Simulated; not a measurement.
Crystal: CS2.

```
S C
1.0
     3.64579   -2.99431    0.00000
     3.64579    2.99431    0.00000
     0.00000    0.00000    9.85126
S C
4 2
Direct
  0.18152 0.81848 0.88687
  0.31848 0.68152 0.38687
  0.68152 0.31848 0.61313
  0.81848 0.18152 0.11313
  0.50000 0.50000 0.50000
  0.00000 0.00000 0.00000
```

The cell comes from a database or a generator and needn't be the stable form of this composition.

```yaml
Program: an electronic-structure code
Task: relaxation of cell and atoms
Functional: PBEsol
Potentials_or_basis: built-in PAW
Cutoff: "420 eV (not typed: the program's choice for these potentials)"
k_mesh: 6 × 6 × 3
Occupations: fermi-dirac, width 0.05 eV
Spin: no spin polarisation
```

At the start: volume 35.85 Å³/atom.

Where does the relaxation end?

It ends after 15 steps and the volume is 27.53 Å³/atom (-23.2 %); space group Cmce (No. 64, to 0.05 Å).

The path:
```csv
step,energy change (eV),largest force (eV/Å),volume (Å³)
1,0.0000,0.0852,215.09
2,-0.0066,0.0463,210.72
3,-0.0420,0.0842,182.88
4,-0.0536,0.2465,160.06
5,-0.0583,0.0469,164.16
6,-0.0565,0.0361,169.86
7,-0.0582,0.0074,167.58
8,-0.0587,0.0140,166.66
9,-0.0592,0.0019,166.43
10,-0.0595,0.0220,166.12
11,-0.0601,0.0055,166.28
12,-0.0601,0.0098,166.53
13,-0.0540,0.0103,166.53
14,-0.0551,0.0111,165.16
15,-0.0545,0.0112,165.16
```

Final structure:
```xyz
6
Lattice="3.0923 -2.8214 0.0000 3.0923 2.8214 0.0000 0.0000 0.0000 9.4650" Properties=species:S:1:pos:R:3 pbc="T T T"
S     3.0923    1.8296    8.2625
S     3.0923    0.9918    3.5300
S     3.0923   -0.9918    5.9349
S     3.0923   -1.8296    1.2025
C     3.0923    0.0000    4.7325
C     0.0000    0.0000    0.0000
```

Caveat: the volume moved by over 15 %; the plane-wave basis is chosen anew once the cell has moved, so the energies of steps on either side of that aren't comparable; the PAW data sets come from PBE, with cores solved anew for the run's functional, which leaves a small shift of forces and pressure.

Timing: the PBEsol cell relaxation behind this (6 atoms in its input) took 67 s of wall time on 2 threads of Arm Neoverse V1, with a peak memory of 0.48 GiB. The command was `dft run input.yaml --threads 2 --pin off --max-ram 5632MiB --backend cpu --events-out ev --progress --plain --runs-dir out`. The host was shared, so the time is rough. The program was a development build.
